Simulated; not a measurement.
# Ge₂H₃ (doublet): PBE0, B3LYP over a scan of the distance Ge1–H3, cc-pVDZ, part 2 of 3

Gaussian basis; cc-pVDZ, all electrons in the functionals. Earlier steps stand in the parts before.

## 8. PBE0, 2.456 Å

The input, in.yaml:

```yaml
crystal:
  periodic: [false, false, false]
  atoms:
    - {symbol: Ge, position_ang: [0.000000, 0.008377, 1.177369]}
    - {symbol: Ge, position_ang: [0.000000, -0.039146, -1.227232]}
    - {symbol: H, position_ang: [0.000000, 1.921791, 2.717103]}
    - {symbol: H, position_ang: [0.000000, -1.260049, 2.064745]}
    - {symbol: H, position_ang: [0.000000, 1.555716, -1.188331]}
basis:
  gaussian: {orbitals: cc-pVDZ}
magnetization: {spin_polarized: true, initial_magnetization: 1}
hamiltonian: {xc: {name: PBE0}}
output: {forces: true, orbitals: {seedname: orbitals}}
```

On the command line:

```bash
> dft run in.yaml --threads 1 --pin off --events-out ev --progress --plain --max-ram 2393MiB
```

What it wrote:

```text
Functional definition: PBE0
  name "PBE0"
  cite "Adamo & Barone, J. Chem. Phys. 110, 6158 (1999) doi:10.1063/1.478522"
  cite "Perdew, Burke & Ernzerhof, Phys. Rev. Lett. 77, 3865 (1996) doi:10.1103/PhysRevLett.77.3865"
  parent pbe
  parameter a = 0.25
  parameter kappa = 0.804
  parameter beta = 0.06672455060314922
  exchange = (1 - a)*pbe_x(kappa = kappa, mu = beta*pi^2/3) + a*exact_x
  correlation = pbe_c(beta = beta)
785 factors; integrals over basis functions are off by at most 1.2e-3 eV
mean field evaluation 1: about -113065.0241 eV, gradient 7.0e0 eV
mean field evaluation 2: about -113064.8280 eV, gradient 7.4e0 eV
mean field evaluation 4: about -113065.4674 eV, gradient 4.3e-1 eV
mean field evaluation 8: about -113065.4846 eV, gradient 1.3e-1 eV
mean field evaluation 16: about -113065.4973 eV, gradient 9.9e-2 eV
mean field evaluation 32: about -113065.4853 eV, gradient 1.9e-1 eV
mean field -113065.49795234 eV, -4155.0804112014 hartree, gradient 2.9e-5 eV, S^2 0.860172; 3 other end points of the search recorded, 0 dependent functions left out
the calculation of the forces begins
reference -113065.49797916 eV, -4155.0804121871 hartree; 34, 33 occupied and 35, 36 virtual orbitals, 785 factors
Total energy: -113065.49797916 eV, -4155.0804121871 hartree
Atom 0 at     0.000000     0.008377     1.177369 Å, force    -0.000000     1.913399     1.245285 eV/Å
Atom 1 at     0.000000    -0.039146    -1.227232 Å, force     0.000000     0.111034     0.068519 eV/Å
Atom 2 at     0.000000     1.921791     2.717103 Å, force     0.000000    -1.898919    -1.444503 eV/Å
Atom 3 at     0.000000    -1.260049     2.064745 Å, force     0.000000    -0.115245     0.249965 eV/Å
Atom 4 at     0.000000     1.555716    -1.188331 Å, force    -0.000000    -0.010269    -0.119265 eV/Å
Dipole moment:    -0.000000    -0.235363    -0.172640 e Å
```

Run time: 7 s. Hardware: 1 thread of AMD EPYC 9R14, shared host.

From the report: ⟨S²⟩ of the determinant 0.860 (pure doublet: 0.75).

From 1.548 Å: +49.6 kcal/mol.

## 9. PBE0, 2.857 Å

The input, in.yaml:

```yaml
crystal:
  periodic: [false, false, false]
  atoms:
    - {symbol: Ge, position_ang: [0.000000, 0.006254, 1.175660]}
    - {symbol: Ge, position_ang: [0.000000, -0.041269, -1.228941]}
    - {symbol: H, position_ang: [0.000000, 2.232078, 2.966793]}
    - {symbol: H, position_ang: [0.000000, -1.262172, 2.063036]}
    - {symbol: H, position_ang: [0.000000, 1.553593, -1.190040]}
basis:
  gaussian: {orbitals: cc-pVDZ}
magnetization: {spin_polarized: true, initial_magnetization: 1}
hamiltonian: {xc: {name: PBE0}}
output: {orbitals: {seedname: orbitals}}
```

Launched as before.

What it wrote, cut to the lines that bear on the results:

```text
Functional definition: PBE0
  name "PBE0"
  cite "Adamo & Barone, J. Chem. Phys. 110, 6158 (1999) doi:10.1063/1.478522"
  cite "Perdew, Burke & Ernzerhof, Phys. Rev. Lett. 77, 3865 (1996) doi:10.1103/PhysRevLett.77.3865"
  parent pbe
[...]
786 factors; integrals over basis functions are off by at most 1.2e-3 eV
[...]
mean field -113064.87590161 eV, -4155.0575512585 hartree, gradient 2.3e-5 eV, S^2 1.428819; 9 other end points of the search recorded, 0 dependent functions left out
reference -113064.87593028 eV, -4155.0575523123 hartree; 34, 33 occupied and 35, 36 virtual orbitals, 786 factors
Total energy: -113064.87593028 eV, -4155.0575523123 hartree
```

Run time: 19 s. Hardware: 1 thread of AMD EPYC 9R14, shared host.

From the report: ⟨S²⟩ of the determinant 1.429 (pure doublet: 0.75). The determinant is far from a pure spin state, so its energy mixes those of several spin states (harmless only where they are near-degenerate, as at dissociation).

From 1.548 Å: +64.0 kcal/mol.

## 10. PBE0, 3.339 Å

The input, in.yaml:

```yaml
crystal:
  periodic: [false, false, false]
  atoms:
    - {symbol: Ge, position_ang: [0.000000, 0.003702, 1.173607]}
    - {symbol: Ge, position_ang: [0.000000, -0.043821, -1.230994]}
    - {symbol: H, position_ang: [0.000000, 2.605041, 3.266918]}
    - {symbol: H, position_ang: [0.000000, -1.264724, 2.060983]}
    - {symbol: H, position_ang: [0.000000, 1.551041, -1.192093]}
basis:
  gaussian: {orbitals: cc-pVDZ}
magnetization: {spin_polarized: true, initial_magnetization: 1}
hamiltonian: {xc: {name: PBE0}}
output: {forces: true, orbitals: {seedname: orbitals}}
```

Launched as before.

What it wrote:

```text
Functional definition: PBE0
  name "PBE0"
  cite "Adamo & Barone, J. Chem. Phys. 110, 6158 (1999) doi:10.1063/1.478522"
  cite "Perdew, Burke & Ernzerhof, Phys. Rev. Lett. 77, 3865 (1996) doi:10.1103/PhysRevLett.77.3865"
  parent pbe
  parameter a = 0.25
  parameter kappa = 0.804
  parameter beta = 0.06672455060314922
  exchange = (1 - a)*pbe_x(kappa = kappa, mu = beta*pi^2/3) + a*exact_x
  correlation = pbe_c(beta = beta)
786 factors; integrals over basis functions are off by at most 1.2e-3 eV
mean field evaluation 1: about -113061.7369 eV, gradient 1.2e1 eV
mean field evaluation 2: about -113054.9027 eV, gradient 1.7e1 eV
mean field evaluation 4: about -113063.5476 eV, gradient 3.9e0 eV
mean field evaluation 8: about -113063.7476 eV, gradient 3.6e-1 eV
mean field evaluation 16: about -113064.6353 eV, gradient 1.5e-5 eV
mean field evaluation 32: about -113064.0325 eV, gradient 5.0e-2 eV
mean field evaluation 64: about -113064.4774 eV, gradient 3.9e-3 eV
mean field evaluation 96: about -113064.0313 eV, gradient 6.8e-2 eV
mean field evaluation 128: about -113064.3271 eV, gradient 2.7e-1 eV
mean field -113064.63528600 eV, -4155.0487087982 hartree, gradient 5.2e-5 eV, S^2 1.676995; 8 other end points of the search recorded, 0 dependent functions left out
the calculation of the forces begins
reference -113064.63531615 eV, -4155.0487099061 hartree; 34, 33 occupied and 35, 36 virtual orbitals, 786 factors
Total energy: -113064.63531615 eV, -4155.0487099061 hartree
Atom 0 at     0.000000     0.003702     1.173607 Å, force     0.000000     0.634503     0.111787 eV/Å
Atom 1 at     0.000000    -0.043821    -1.230994 Å, force    -0.000000     0.017802     0.054624 eV/Å
Atom 2 at     0.000000     2.605041     3.266918 Å, force     0.000000    -0.188869    -0.142921 eV/Å
Atom 3 at     0.000000    -1.264724     2.060983 Å, force     0.000000    -0.456142     0.147368 eV/Å
Atom 4 at     0.000000     1.551041    -1.192093 Å, force     0.000000    -0.007294    -0.170857 eV/Å
Dipole moment:    -0.000000    -0.067064    -0.000707 e Å
```

Run time: 25 s. Hardware: 1 thread of AMD EPYC 9R14, shared host.

From the report: ⟨S²⟩ of the determinant 1.677 (pure doublet: 0.75). The determinant is far from a pure spin state, so its energy mixes those of several spin states (harmless only where they are near-degenerate, as at dissociation).

From 1.548 Å: +69.5 kcal/mol.

## 11. PBE0, 4.203 Å

The input, in.yaml:

```yaml
crystal:
  periodic: [false, false, false]
  atoms:
    - {symbol: Ge, position_ang: [0.000000, -0.000873, 1.169925]}
    - {symbol: Ge, position_ang: [0.000000, -0.048396, -1.234676]}
    - {symbol: H, position_ang: [0.000000, 3.273589, 3.804902]}
    - {symbol: H, position_ang: [0.000000, -1.269299, 2.057301]}
    - {symbol: H, position_ang: [0.000000, 1.546466, -1.195775]}
basis:
  gaussian: {orbitals: cc-pVDZ}
magnetization: {spin_polarized: true, initial_magnetization: 1}
hamiltonian: {xc: {name: PBE0}}
output: {forces: true, orbitals: {seedname: orbitals}}
```

Launched as before.

What it wrote:

```text
Functional definition: PBE0
  name "PBE0"
  cite "Adamo & Barone, J. Chem. Phys. 110, 6158 (1999) doi:10.1063/1.478522"
  cite "Perdew, Burke & Ernzerhof, Phys. Rev. Lett. 77, 3865 (1996) doi:10.1103/PhysRevLett.77.3865"
  parent pbe
  parameter a = 0.25
  parameter kappa = 0.804
  parameter beta = 0.06672455060314922
  exchange = (1 - a)*pbe_x(kappa = kappa, mu = beta*pi^2/3) + a*exact_x
  correlation = pbe_c(beta = beta)
787 factors; integrals over basis functions are off by at most 1.2e-3 eV
mean field evaluation 1: about -113058.4018 eV, gradient 1.4e1 eV
mean field evaluation 2: about -113052.1976 eV, gradient 1.8e1 eV
mean field evaluation 4: about -113058.5826 eV, gradient 1.2e1 eV
mean field evaluation 8: about -113059.4035 eV, gradient 1.1e1 eV
mean field evaluation 16: about -113064.5562 eV, gradient 1.3e-2 eV
mean field evaluation 32: about -113063.9895 eV, gradient 1.7e-1 eV
mean field evaluation 64: about -113064.0040 eV, gradient 5.0e-5 eV
mean field evaluation 96: about -113064.0023 eV, gradient 3.7e-2 eV
mean field evaluation 128: about -113064.3899 eV, gradient 3.2e-2 eV
mean field -113064.55624413 eV, -4155.0458040631 hartree, gradient 1.6e-5 eV, S^2 1.750095; 9 other end points of the search recorded, 0 dependent functions left out
the calculation of the forces begins
reference -113064.55627617 eV, -4155.0458052404 hartree; 34, 33 occupied and 35, 36 virtual orbitals, 787 factors
Total energy: -113064.55627617 eV, -4155.0458052404 hartree
Atom 0 at     0.000000    -0.000873     1.169925 Å, force    -0.000000     0.527184     0.010078 eV/Å
Atom 1 at     0.000000    -0.048396    -1.234676 Å, force     0.000000    -0.000826     0.048723 eV/Å
Atom 2 at     0.000000     3.273589     3.804902 Å, force     0.000000    -0.019832    -0.015204 eV/Å
Atom 3 at     0.000000    -1.269299     2.057301 Å, force     0.000000    -0.502479     0.130347 eV/Å
Atom 4 at     0.000000     1.546466    -1.195775 Å, force    -0.000000    -0.004047    -0.173945 eV/Å
Dipole moment:     0.000000    -0.034920     0.040037 e Å
```

Wall time 27 s (1 thread of AMD EPYC 9R14, shared host).

From the report: ⟨S²⟩ of the determinant 1.750 (pure doublet: 0.75). The determinant is far from a pure spin state, so its energy mixes those of several spin states (harmless only where they are near-degenerate, as at dissociation).

From 1.548 Å: +71.3 kcal/mol.

## 12. PBE0, 5.378 Å

The input, in.yaml:

```yaml
crystal:
  periodic: [false, false, false]
  atoms:
    - {symbol: Ge, position_ang: [0.000000, -0.007095, 1.164919]}
    - {symbol: Ge, position_ang: [0.000000, -0.054618, -1.239682]}
    - {symbol: H, position_ang: [0.000000, 4.182784, 4.536536]}
    - {symbol: H, position_ang: [0.000000, -1.275521, 2.052295]}
    - {symbol: H, position_ang: [0.000000, 1.540244, -1.200781]}
basis:
  gaussian: {orbitals: cc-pVDZ}
magnetization: {spin_polarized: true, initial_magnetization: 1}
hamiltonian: {xc: {name: PBE0}}
output: {orbitals: {seedname: orbitals}}
```

Launched as before.

What it wrote, cut to the lines that bear on the results:

```text
Functional definition: PBE0
  name "PBE0"
  cite "Adamo & Barone, J. Chem. Phys. 110, 6158 (1999) doi:10.1063/1.478522"
  cite "Perdew, Burke & Ernzerhof, Phys. Rev. Lett. 77, 3865 (1996) doi:10.1103/PhysRevLett.77.3865"
  parent pbe
[...]
785 factors; integrals over basis functions are off by at most 1.2e-3 eV
[...]
mean field -113064.54593951 eV, -4155.0454253752 hartree, gradient 4.5e-5 eV, S^2 1.756098; 12 other end points of the search recorded, 0 dependent functions left out
reference -113064.54597490 eV, -4155.0454266759 hartree; 34, 33 occupied and 35, 36 virtual orbitals, 785 factors
Total energy: -113064.54597490 eV, -4155.0454266759 hartree
```

Wall time 37 s (1 thread of AMD EPYC 9R14, shared host).

From the report: ⟨S²⟩ of the determinant 1.756 (pure doublet: 0.75). The determinant is far from a pure spin state, so its energy mixes those of several spin states (harmless only where they are near-degenerate, as at dissociation).

From 1.548 Å: +71.6 kcal/mol.

## 13. B3LYP, 1.225 Å

The input, in.yaml:

```yaml
crystal:
  periodic: [false, false, false]
  atoms:
    - {symbol: Ge, position_ang: [0.000000, 0.014895, 1.182614]}
    - {symbol: Ge, position_ang: [0.000000, -0.032628, -1.221987]}
    - {symbol: H, position_ang: [0.000000, 0.969265, 1.950601]}
    - {symbol: H, position_ang: [0.000000, -1.253531, 2.069990]}
    - {symbol: H, position_ang: [0.000000, 1.562234, -1.183086]}
basis:
  gaussian: {orbitals: cc-pVDZ}
magnetization: {spin_polarized: true, initial_magnetization: 1}
hamiltonian: {xc: {name: B3LYP}}
```

The command is unchanged.

What it wrote, cut to the lines that bear on the results:

```text
Functional definition: B3LYP
  name "B3LYP"
  cite "Stephens, Devlin, Chabalowski & Frisch, J. Phys. Chem. 98, 11623 (1994) doi:10.1021/j100096a001"
  cite "Becke, Phys. Rev. A 38, 3098 (1988) doi:10.1103/PhysRevA.38.3098"
  cite "Lee, Yang & Parr, Phys. Rev. B 37, 785 (1988) doi:10.1103/PhysRevB.37.785"
  cite "Vosko, Wilk & Nusair, Can. J. Phys. 58, 1200 (1980) doi:10.1139/p80-159"
[...]
784 factors; integrals over basis functions are off by at most 1.2e-3 eV
[...]
mean field -113083.20236163 eV, -4155.7310362425 hartree, gradient 7.0e-5 eV, S^2 0.752052; 0 other end points of the search recorded, 0 dependent functions left out
reference -113083.20259094 eV, -4155.7310446695 hartree; 34, 33 occupied and 35, 36 virtual orbitals, 784 factors
Total energy: -113083.20259094 eV, -4155.7310446695 hartree
```

It took 2.8 s on 1 thread of AMD EPYC 9R14, shared host.

From the report: ⟨S²⟩ of the determinant 0.752 (pure doublet: 0.75).

## 14. B3LYP, 1.416 Å

The input, in.yaml:

```yaml
crystal:
  periodic: [false, false, false]
  atoms:
    - {symbol: Ge, position_ang: [0.000000, 0.013884, 1.181800]}
    - {symbol: Ge, position_ang: [0.000000, -0.033639, -1.222801]}
    - {symbol: H, position_ang: [0.000000, 1.117057, 2.069530]}
    - {symbol: H, position_ang: [0.000000, -1.254542, 2.069176]}
    - {symbol: H, position_ang: [0.000000, 1.561223, -1.183900]}
basis:
  gaussian: {orbitals: cc-pVDZ}
magnetization: {spin_polarized: true, initial_magnetization: 1}
hamiltonian: {xc: {name: B3LYP}}
```

Same command.

What it wrote, cut to the lines that bear on the results:

```text
Functional definition: B3LYP
  name "B3LYP"
  cite "Stephens, Devlin, Chabalowski & Frisch, J. Phys. Chem. 98, 11623 (1994) doi:10.1021/j100096a001"
  cite "Becke, Phys. Rev. A 38, 3098 (1988) doi:10.1103/PhysRevA.38.3098"
  cite "Lee, Yang & Parr, Phys. Rev. B 37, 785 (1988) doi:10.1103/PhysRevB.37.785"
  cite "Vosko, Wilk & Nusair, Can. J. Phys. 58, 1200 (1980) doi:10.1139/p80-159"
[...]
785 factors; integrals over basis functions are off by at most 1.2e-3 eV
[...]
mean field -113084.44581836 eV, -4155.7767324343 hartree, gradient 7.6e-5 eV, S^2 0.752045; 2 other end points of the search recorded, 0 dependent functions left out
reference -113084.44604644 eV, -4155.7767408160 hartree; 34, 33 occupied and 35, 36 virtual orbitals, 785 factors
Total energy: -113084.44604644 eV, -4155.7767408160 hartree
```

Wall time 3.2 s (1 thread of AMD EPYC 9R14, shared host).

From the report: ⟨S²⟩ of the determinant 0.752 (pure doublet: 0.75).

## 15. B3LYP, 1.548 Å

The input, in.yaml:

```yaml
crystal:
  periodic: [false, false, false]
  atoms:
    - {symbol: Ge, position_ang: [0.000000, 0.013184, 1.181237]}
    - {symbol: Ge, position_ang: [0.000000, -0.034339, -1.223364]}
    - {symbol: H, position_ang: [0.000000, 1.219299, 2.151804]}
    - {symbol: H, position_ang: [0.000000, -1.255242, 2.068613]}
    - {symbol: H, position_ang: [0.000000, 1.560523, -1.184463]}
basis:
  gaussian: {orbitals: cc-pVDZ}
magnetization: {spin_polarized: true, initial_magnetization: 1}
hamiltonian: {xc: {name: B3LYP}}
```

Launched as before.

What it wrote, cut to the lines that bear on the results:

```text
Functional definition: B3LYP
  name "B3LYP"
  cite "Stephens, Devlin, Chabalowski & Frisch, J. Phys. Chem. 98, 11623 (1994) doi:10.1021/j100096a001"
  cite "Becke, Phys. Rev. A 38, 3098 (1988) doi:10.1103/PhysRevA.38.3098"
  cite "Lee, Yang & Parr, Phys. Rev. B 37, 785 (1988) doi:10.1103/PhysRevB.37.785"
  cite "Vosko, Wilk & Nusair, Can. J. Phys. 58, 1200 (1980) doi:10.1139/p80-159"
[...]
785 factors; integrals over basis functions are off by at most 1.2e-3 eV
[...]
mean field -113084.63735562 eV, -4155.7837712989 hartree, gradient 7.2e-5 eV, S^2 0.752046; 1 other end points of the search recorded, 0 dependent functions left out
reference -113084.63758270 eV, -4155.7837796438 hartree; 34, 33 occupied and 35, 36 virtual orbitals, 785 factors
Total energy: -113084.63758270 eV, -4155.7837796438 hartree
```

It took 3.2 s on 1 thread of AMD EPYC 9R14, shared host.

From the report: ⟨S²⟩ of the determinant 0.752 (pure doublet: 0.75).

(Continued in part 3 of 3.)
